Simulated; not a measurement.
# [Cu(CN)2]- (C2CuN2−): trial inputs and their diagnosis

Aim: try 2 inputs for [Cu(CN)2]- (C2CuN2−) as typed, read how each ends, and find what has to change.

Method: the settings change from run to run; program: unnamed code, Gaussian basis.

**1. The molecule**

The structure was relaxed beforehand with r2SCAN-D4/def2-SVPD.

5 atoms, charge -1, spin multiplicity 1.

Atoms are counted from 1 here; the program's logs count them from 0.

Bond lengths: Cu1–C2 1.862 Å, Cu1–C4 1.862 Å, C2–N3 1.173 Å, C4–N5 1.173 Å. Angles: C2–Cu1–C4 179.9°, Cu1–C2–N3 179.7°, Cu1–C4–N5 179.8°.

**2. Input 1**

Input file in.yaml:

```yaml
crystal:
  periodic: [false, false, false]
  atoms:
    - {symbol: Cu, position_ang: [0.006536, 0.005533, -0.000045]}
    - {symbol: C, position_ang: [0.007211, 0.023391, 4.096057]}
    - {symbol: N, position_ang: [-0.006578, 0.030578, 6.676364]}
    - {symbol: C, position_ang: [-0.000464, -0.018804, -4.096062]}
    - {symbol: N, position_ang: [-0.006683, -0.040742, -6.676314]}
basis:
  gaussian: {orbitals: cc-pVDZ, point_charges: [{charge: 1.00, position_ang: [3.821, -0.698, -0.440]}]}
total_charge: -1
hamiltonian: {xc: {name: PBE0-DH}}
accuracy: high
scf: {lower_state_search: off}
```

Started as:

```sh
dft run in.yaml --threads 4 --pin off --events-out ev --progress --plain --max-ram 3916MiB
```

The program printed:

```text
Functional definition: PBE0-DH
  name "PBE0-DH"
  cite "Brémond & Adamo, J. Chem. Phys. 135, 024106 (2011) doi:10.1063/1.3604569"
  cite "Perdew, Burke & Ernzerhof, Phys. Rev. Lett. 77, 3865 (1996) doi:10.1103/PhysRevLett.77.3865"
  parameter a = 1/2
  parameter c = 1/8
  exchange = (1 - a)*pbe_x + a*exact_x
  correlation = (1 - c)*pbe_c + c*(mp2_os + mp2_ss)
these checks for a lower state are left out or cut short: stability, starts, cluster_reference, orbital_swaps, neighbouring_geometries, increment
1930 factors; integrals over basis functions are off by at most 3.7e-9 eV
mean field evaluation 1: about -49608.0358 eV, gradient 9.3e1 eV
mean field evaluation 2: about -49608.1358 eV, gradient 9.3e1 eV
mean field evaluation 4: about -49488.6914 eV, gradient 1.6e2 eV
mean field evaluation 8: about -49643.3840 eV, gradient 1.0e1 eV
mean field evaluation 16: about -49647.2484 eV, gradient 9.4e-1 eV
mean field evaluation 32: about -49647.4138 eV, gradient 3.5e-5 eV
mean field -49647.41376289 eV, -1824.5088035606 hartree, gradient 2.7e-8 eV, S^2 0.000000; 0 other end points of the search recorded, 0 dependent functions left out
9 core orbitals not correlated: weight in the atoms' cores, before any rotation towards them, 1.000 or more for the frozen orbitals, at most 0.000 for the correlated occupied ones
reference -49647.41376497 eV, -1824.5088036371 hartree; 19, 19 occupied and 71, 71 virtual orbitals, 1930 factors
second order -49.62331508 eV of doubles, -0.00000000 eV of singles
Total energy: -49653.61667936 eV, -1824.7367565362 hartree
Checks for a lower state left out: stability, starts, cluster_reference, orbital_swaps, neighbouring_geometries, increment
```

Run time: 4.5 s. Hardware: 4 threads of Arm Neoverse V2, shared host.

What is wrong: It ended without an error, which proves nothing about the input. The geometry is stretched to more than twice its size. The shortest distance is 2.58 Å (C4–N5), against 1.17 Å in the relaxed molecule. Its energy is no property of the relaxed molecule. Fix: use the relaxed coordinates, and remove the point charge.

**3. Input 2**

Input file in.yaml:

```yaml
crystal:
  periodic: [false, false, false]
  atoms:
    - {symbol: Cu, position_ang: [0.002971, 0.002515, -0.000020]}
    - {symbol: C, position_ang: [0.003278, 0.010632, 1.861844]}
    - {symbol: N, position_ang: [-0.002990, 0.013899, 3.034711]}
    - {symbol: Xx, position_ang: [-0.000211, -0.008547, -1.861846]}
    - {symbol: N, position_ang: [-0.003038, -0.018519, -3.034688]}
basis:
  gaussian: {orbitals: def2-SVP}
total_charge: -1
hamiltonian: {xc: {name: HF}}
```

The command is unchanged.

The program printed:

```text
Error: YAML parse error: error: line 7 column 16: `Xx` is not an element symbol (H … Og, case-exact)
 --> <input>:7:16
  |
5 |     - {symbol: C, position_ang: [0.003278, 0.010632, 1.861844]}
6 |     - {symbol: N, position_ang: [-0.002990, 0.013899, 3.034711]}
7 |     - {symbol: Xx, position_ang: [-0.000211, -0.008547, -1.861846]}
  |                ^ `Xx` is not an element symbol (H … Og, case-exact)
8 |     - {symbol: N, position_ang: [-0.003038, -0.018519, -3.034688]}
9 | basis:
  |
```

Wall time 0.05 s (4 threads of Arm Neoverse V2, shared host).

What is wrong: The program refused the input. An element symbol is wrong. Fix: correct the symbol.

**4. Summary**

```
input            level      ended                                                  cause    time
    1  PBE0-DH/cc-pVDZ  converged  the geometry is stretched to more than twice its size   4.5 s
    2      HF/def2-SVP    refused                             an element symbol is wrong  0.05 s
```

1 converged, 1 refused. A refusal costs next to no computing time. The dangerous case is the input that converges on a wrong geometry, charge, spin, basis or grid: often only a look at the input shows it.
